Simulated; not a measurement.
**LiIn: a listed cell, distorted in several ways**

How do energy, forces, pressure and gap of LiIn change under moves of single atoms, random distortions, further strains and shifts, swapped elements, distortions that keep the symmetry, other functionals? Each case is one self-consistent run.

Method: DFT PBE, scalar-relativistic, plane waves, PAW.

1 further run of the same task is left out (set aside as unsound or not needed).

## (1) The system as given

The structure is cubic, space group Fd-3m (No. 227). The conventional cell has a = 6.786 Å, b = 6.786 Å, c = 6.786 Å, α = 90.00°, β = 90.00°, γ = 90.00°. Li (site symmetry -43m) is surrounded by 4 Li at 2.94 Å and 4 In at 2.94 Å. Around In (site symmetry -43m) lie 4 Li at 2.94 Å and 4 In at 2.94 Å.

As a file:

```
CELL_PARAMETERS angstrom
0.00000 3.39300 3.39300
3.39300 0.00000 3.39300
3.39300 3.39300 0.00000
ATOMIC_POSITIONS crystal
Li 0.00000 0.00000 0.00000
Li 0.25000 0.25000 0.25000
In 0.50000 0.50000 0.50000
In 0.75000 0.75000 0.75000
```

The structure comes from the Crystallography Open Database.

## (2) A change within the space group

The change: strain xx, yy, zz, yz, xz, xy = -1.6, -1.6, -1.6, +0.0, +0.0, +0.0 %.

Contents of input.yaml:

```yaml
crystal:
  lattice:
    - [0.0, 3.33877986, 3.33877986]
    - [3.33877986, 0.0, 3.33877986]
    - [3.33877986, 3.33877986, 0.0]
  atoms:
    - { symbol: Li, position: [0.0, 0.0, 0.0] }
    - { symbol: Li, position: [0.25, 0.25, 0.25] }
    - { symbol: In, position: [0.5, 0.5, 0.5] }
    - { symbol: In, position: [0.75, 0.75, 0.75] }
basis:
  ecutwfc: 420
kpoints:
  mp_grid: { grid: [12, 12, 12] }
hamiltonian:
  xc: pbe
scf:
  occupations: { method: gaussian, width: 0.1 }
output:
  forces: true
  stress: true
  eigenvalues: true
```

The program printed, shortened:

```text
Warning: RAYON_NUM_THREADS=1 ignored (pool sized by the plan → 1); use --threads N
[...]
Pseudopotentials: kind: paw
Pseudopotential: Li, paw, valence charge 3, recommended cutoff 420 eV (normal), Li.paw
Pseudopotential: In, paw, valence charge 13, recommended cutoff 420 eV (normal), In.paw
Functional definition: PBE
[...]
Crystal: 4 atoms, lattice volume = 74.438 Å³
Basis set: ecut = 420 eV, 1459 PW (Γ), exchange–correlation on 64×64×64 points (8 copies of the dense FFT grid, shifted against one another)
Bands: 20, of which v1, the nominal top of the filled ones, is band 16 counted from 1 (15 counted from 0)
Symmetry: 48 space group operations
Space group: Fd-3m (ITA 227), of the structure as read, at distance tolerance 4.2e-5 Å
k-points: 72 of 1728
[...]
SCF iter   1: F=—  HF=-11606.067560 eV  |F-HF|=—  |Δ(HF+E_count)|=         —  Δρ=2.10e-3  dr2=5.26e-3  ethr=1.77e-3  ⟨swp⟩=5.5  Hψ=6808  notcnv=0
[...]
SCF iter   7: F=-11606.064076 eV  HF=-11606.064076 eV  |F-HF|=7.79e-10  |Δ(HF+E_count)|=   1.52e-8  Δρ=1.84e-6  dr2=2.31e-9  ethr=3.13e-10  ⟨swp⟩=4.4  Hψ=4754  notcnv=0
[...]
SCF converged after 7 iterations
Free energy (F): -11606.064076 eV
[...]
E sigma→0 (E₀):  -11606.062420 eV
Entropy (-TS):   -0.003311 eV (-0.828 meV/atom)
Fermi energy:    9.174084 eV
[...]
--- Forces (eV/Å), atoms counted from 1 ---
  atom   1  Li     0.00000000    -0.00000000    -0.00000000
  atom   2  Li    -0.00000000    -0.00000000    -0.00000000
  atom   3  In     0.00000000    -0.00000000     0.00000000
  atom   4  In     0.00000000    -0.00000000     0.00000000
[...]
--- Stress (GPa, compression-positive) ---
        4.127039       0.000000      -0.000000
       -0.000000       4.127039      -0.000000
       -0.000000      -0.000000       4.127039
  P = ⅓ Tr σ = 4.1270 GPa (41.270 kbar)
--- Band table (eV; the first three rows and the last of 72) ---
  k-point 0: bands = ["-38.4178", "-38.3950", "-6.2959", "-6.2959", "-6.2959", "-6.2417", "-6.2417", "-5.8370", "-5.8370", "-5.8370", "-5.7600", "-5.7600", "-0.4896", "9.7949", "9.7949", "9.7949", "10.0418", "10.1421", "10.1421", "10.1421"]
[...]
```

Wall time 7.2 s (1 thread of an Arm CPU, shared host); peak memory 0.38 GiB.

## (3) Another functional, on a distorted cell: r2SCAN

The change: strain xx, yy, zz, yz, xz, xy = +4.1, +4.1, +4.1, +0.0, +0.0, +0.0 %.

Contents of input.yaml:

```yaml
crystal:
  lattice:
    - [0.0, 3.53377557, 3.53377557]
    - [3.53377557, 0.0, 3.53377557]
    - [3.53377557, 3.53377557, 0.0]
  atoms:
    - { symbol: Li, position: [0.0, 0.0, 0.0] }
    - { symbol: Li, position: [0.25, 0.25, 0.25] }
    - { symbol: In, position: [0.5, 0.5, 0.5] }
    - { symbol: In, position: [0.75, 0.75, 0.75] }
basis:
  ecutwfc: 500
kpoints:
  mp_grid: { grid: [12, 12, 12] }
hamiltonian:
  xc: r2scan
scf:
  occupations: { method: gaussian, width: 0.1 }
output:
  forces: true
  stress: true
  eigenvalues: true
  populations: true
```

The program printed, shortened:

```text
Warning: RAYON_NUM_THREADS=1 ignored (pool sized by the plan → 1); use --threads N
[...]
[... 1 set-up line as earlier in the session ...]
Pseudopotential: Li, paw, valence charge 3, recommended cutoff 500 eV (meta_gga), Li.paw
Pseudopotential: In, paw, valence charge 13, recommended cutoff 500 eV (meta_gga), In.paw
Functional definition: r2SCAN
[...]
Crystal: 4 atoms, lattice volume = 88.257 Å³
Basis set: ecut = 500 eV, 2229 PW (Γ), exchange–correlation on 160×160×160 points (64 copies of the dense FFT grid, shifted against one another)
Bands: 20, of which v1, the nominal top of the filled ones, is band 16 counted from 1 (15 counted from 0)
[... 1 set-up line as earlier in the session ...]
Space group: Fd-3m (ITA 227), of the structure as read, at distance tolerance 4.5e-5 Å
k-points: 72 of 1728
[...]
Entropy (-TS):   -0.003058 eV (-0.765 meV/atom)
Fermi energy:    7.259619 eV
[...]
--- Forces (eV/Å), atoms counted from 1 ---
  atom   1  Li    -0.00000000    -0.00000000     0.00000000
  atom   2  Li     0.00000000     0.00000000     0.00000000
  atom   3  In     0.00000000     0.00000000    -0.00000000
  atom   4  In     0.00000000     0.00000000    -0.00000000
[...]
--- Stress (GPa, compression-positive) ---
       -3.169849      -0.000000      -0.000000
       -0.000000      -3.169849       0.000000
        0.000000       0.000000      -3.169849
  P = ⅓ Tr σ = -3.1698 GPa (-31.698 kbar)
--- Band table (eV; the first three rows and the last of 72) ---
  k-point 0: bands = ["-42.1628", "-42.1519", "-8.4094", "-8.4094", "-8.4094", "-8.3703", "-8.3703", "-8.0870", "-8.0870", "-8.0870", "-8.0411", "-8.0411", "-1.9087", "7.4186", "7.8463", "7.8463", "7.8463", "8.3068", "8.3068", "8.3068"]
[...]
--- Löwdin populations: 4 sites ---
  site symbol       q [e]
     0     Li      2.2756
     1     Li      2.2756
     2     In     13.6679
     3     In     13.6679
  spilling = 0.003533 (of n_electrons = 32.000000)
```

Wall time 23 s (1 thread of an Arm CPU, shared host); peak memory 0.7 GiB.

By site:

| atom | Löwdin electrons |
| --- | --- |
| Li1 | 2.28 |
| Li2 | 2.28 |
| In3 | 13.67 |
| In4 | 13.67 |

## (4) A distortion of lower symmetry

The change: strain xx, yy, zz, yz, xz, xy = -0.9, +5.1, -0.9, +1.0, -0.5, -1.0 %; atoms moved by 0.03 Å root mean square, at most 0.03 Å.

Contents of input.yaml:

```yaml
crystal:
  lattice:
    - [-0.05218434, 3.60054981, 3.39696981]
    - [3.34478547, 0.0, 3.34478547]
    - [3.32822763, 3.53180763, 0.01655784]
  atoms:
    - { symbol: Li, position: [-0.0010545299, 0.0064326335, -0.0049721408] }
    - { symbol: Li, position: [0.2510545299, 0.2504059627, 0.2549721408] }
    - { symbol: In, position: [0.5066468264, 0.493309598, 0.4998953815] }
    - { symbol: In, position: [0.7433531736, 0.7498518058, 0.7501046185] }
basis:
  ecutwfc: 420
kpoints:
  mp_grid: { grid: [10, 10, 10] }
hamiltonian:
  xc: pbe
scf:
  occupations: { method: gaussian, width: 0.1 }
output:
  forces: true
  stress: true
  eigenvalues: true
```

The program printed, shortened:

```text
Warning: RAYON_NUM_THREADS=1 ignored (pool sized by the plan → 1); use --threads N
[...]
[... 4 set-up lines as earlier in the session ...]
[...]
Crystal: 4 atoms, lattice volume = 80.628 Å³
Basis set: ecut = 420 eV, 1551 PW (Γ), exchange–correlation on 72×64×72 points (8 copies of the dense FFT grid, shifted against one another)
Bands: 20, of which v1, the nominal top of the filled ones, is band 16 counted from 1 (15 counted from 0)
Symmetry: 2 space group operations
Space group: C2 (ITA 5), of the structure as read, at distance tolerance 4.3e-5 Å
k-points: 282 of 1000 (time reversal used)
[...]
SCF converged after 7 iterations
Free energy (F): -11606.130490 eV
[...]
E sigma→0 (E₀):  -11606.128330 eV
Entropy (-TS):   -0.004321 eV (-1.080 meV/atom)
Fermi energy:    8.088865 eV
[...]
--- Forces (eV/Å), atoms counted from 1 ---
  atom   1  Li    -0.00320598     0.02015614    -0.03865262
  atom   2  Li    -0.03865262    -0.02015614    -0.00320598
  atom   3  In     0.13619625    -0.14701514    -0.09433668
  atom   4  In    -0.09433668     0.14701514     0.13619625
[...]
--- Stress (GPa, compression-positive) ---
        0.980071       0.532275       0.506361
        0.532275       0.348070      -0.532275
        0.506361      -0.532275       0.980071
  P = ⅓ Tr σ = 0.7694 GPa (7.694 kbar)
--- Band table (eV; the first three rows and the last of 282) ---
  k-point 0: bands = ["-39.3588", "-39.3421", "-7.0857", "-7.0627", "-7.0157", "-7.0062", "-6.9930", "-6.7012", "-6.6586", "-6.6465", "-6.6183", "-6.6095", "-0.9517", "8.4788", "8.7483", "8.8003", "8.8793", "9.0527", "9.2480", "9.4960"]
[...]
```

Wall time 44 s (1 thread of an Arm CPU, shared host); peak memory 0.61 GiB.

Sizes of the forces (eV/Å): Li1 0.04, Li2 0.04, In3 0.22, In4 0.22.

## (5) Random moves and strain, cell strained

Against the listed cell: strain xx, yy, zz, yz, xz, xy = -2.7, +1.3, +2.2, -0.6, -1.4, -2.5 %; atoms moved by 0.06 Å root mean square, at most 0.08 Å.

Contents of input.yaml:

```yaml
crystal:
  lattice:
    - [-0.13398957, 3.41759925, 3.44776302]
    - [3.25208871, -0.10609911, 3.41987256]
    - [3.21493536, 3.35255544, -0.06894576]
  atoms:
    - { symbol: Li, position: [-0.0169053935, 0.0155349248, -0.0002033599] }
    - { symbol: Li, position: [0.2418184497, 0.2488918361, 0.2508841733] }
    - { symbol: In, position: [0.5157751253, 0.4890996169, 0.4958694371] }
    - { symbol: In, position: [0.7593118184, 0.7464736222, 0.7534497495] }
basis:
  ecutwfc: 420
kpoints:
  mp_grid: { grid: [10, 10, 10] }
hamiltonian:
  xc: pbe
scf:
  occupations: { method: gaussian, width: 0.1 }
output:
  forces: true
  stress: true
  eigenvalues: true
```

The program printed, shortened:

```text
Warning: RAYON_NUM_THREADS=1 ignored (pool sized by the plan → 1); use --threads N
[...]
[... 4 set-up lines as earlier in the session ...]
[...]
Crystal: 4 atoms, lattice volume = 78.643 Å³
Basis set: ecut = 420 eV, 1535 PW (Γ), exchange–correlation on 72×64×64 points (8 copies of the dense FFT grid, shifted against one another)
Bands: 20, of which v1, the nominal top of the filled ones, is band 16 counted from 1 (15 counted from 0)
Symmetry: 1 space group operations
Space group: P1 (ITA 1), of the structure as read, at distance tolerance 4.3e-5 Å
k-points: 504 of 1000 (time reversal used)
[...]
SCF converged after 7 iterations
Free energy (F): -11606.087284 eV
[...]
E sigma→0 (E₀):  -11606.085358 eV
Entropy (-TS):   -0.003851 eV (-0.963 meV/atom)
Fermi energy:    8.368803 eV
[...]
--- Forces (eV/Å), atoms counted from 1 ---
  atom   1  Li    -0.05247110     0.09430422     0.00784463
  atom   2  Li    -0.00993888     0.04054765     0.05728788
  atom   3  In     0.14695439    -0.08118404    -0.12777329
  atom   4  In    -0.08453814    -0.05367190     0.06263790
[...]
--- Stress (GPa, compression-positive) ---
        2.240481       2.104238       1.186025
        2.104238       1.941917       0.113508
        1.186025       0.113508       1.499193
  P = ⅓ Tr σ = 1.8939 GPa (18.939 kbar)
--- Band table (eV; the first three rows and the last of 504) ---
  k-point 0: bands = ["-39.0616", "-39.0395", "-6.8888", "-6.8147", "-6.7905", "-6.7800", "-6.7669", "-6.4579", "-6.4358", "-6.3717", "-6.3673", "-6.3533", "-0.8153", "8.7526", "8.9415", "8.9761", "9.1816", "9.3573", "9.6368", "9.9917"]
[...]
```

Run time: 81 s. Hardware: 1 thread of an Arm CPU, shared host; peak memory 0.85 GiB.

## (6) A change within the space group

Against the listed cell: strain xx, yy, zz, yz, xz, xy = +3.6, +3.6, +3.6, +0.0, +0.0, +0.0 %.

Contents of input.yaml:

```yaml
crystal:
  lattice:
    - [0.0, 3.51440154, 3.51440154]
    - [3.51440154, 0.0, 3.51440154]
    - [3.51440154, 3.51440154, 0.0]
  atoms:
    - { symbol: Li, position: [0.0, 0.0, 0.0] }
    - { symbol: Li, position: [0.25, 0.25, 0.25] }
    - { symbol: In, position: [0.5, 0.5, 0.5] }
    - { symbol: In, position: [0.75, 0.75, 0.75] }
basis:
  ecutwfc: 420
kpoints:
  mp_grid: { grid: [12, 12, 12] }
hamiltonian:
  xc: pbe
scf:
  occupations: { method: gaussian, width: 0.1 }
output:
  forces: true
  stress: true
  eigenvalues: true
```

The program printed, shortened:

```text
Warning: RAYON_NUM_THREADS=1 ignored (pool sized by the plan → 1); use --threads N
[...]
[... 4 set-up lines as earlier in the session ...]
[...]
Crystal: 4 atoms, lattice volume = 86.813 Å³
Basis set: ecut = 420 eV, 1687 PW (Γ), exchange–correlation on 72×72×72 points (8 copies of the dense FFT grid, shifted against one another)
Bands: 20, of which v1, the nominal top of the filled ones, is band 16 counted from 1 (15 counted from 0)
[... 1 set-up line as earlier in the session ...]
Space group: Fd-3m (ITA 227), of the structure as read, at distance tolerance 4.4e-5 Å
k-points: 72 of 1728
[...]
SCF iter   1: F=—  HF=-11606.130161 eV  |F-HF|=—  |Δ(HF+E_count)|=         —  Δρ=1.05e-3  dr2=1.31e-3  ethr=1.77e-3  ⟨swp⟩=5.5  Hψ=6759  notcnv=0
[...]
SCF converged after 6 iterations
Free energy (F): -11606.128108 eV
[...]
E sigma→0 (E₀):  -11606.125612 eV
Entropy (-TS):   -0.004991 eV (-1.248 meV/atom)
Fermi energy:    7.317328 eV
[...]
--- Forces (eV/Å), atoms counted from 1 ---
  atom   1  Li     0.00000000     0.00000000     0.00000000
  atom   2  Li    -0.00000000    -0.00000000     0.00000000
  atom   3  In     0.00000000     0.00000000    -0.00000000
  atom   4  In     0.00000000     0.00000000    -0.00000000
[...]
--- Stress (GPa, compression-positive) ---
       -1.607062       0.000000       0.000000
       -0.000000      -1.607062       0.000000
       -0.000000      -0.000000      -1.607062
  P = ⅓ Tr σ = -1.6071 GPa (-16.071 kbar)
--- Band table (eV; the first three rows and the last of 72) ---
  k-point 0: bands = ["-40.2174", "-40.2050", "-7.6948", "-7.6948", "-7.6948", "-7.6529", "-7.6529", "-7.3742", "-7.3742", "-7.3742", "-7.3337", "-7.3337", "-1.3324", "7.3735", "8.0283", "8.0283", "8.0283", "8.4322", "8.4322", "8.4322"]
[...]
```

Wall time 7.5 s (1 thread of an Arm CPU, shared host); peak memory 0.4 GiB.

(Continued in part 2 of 2.)
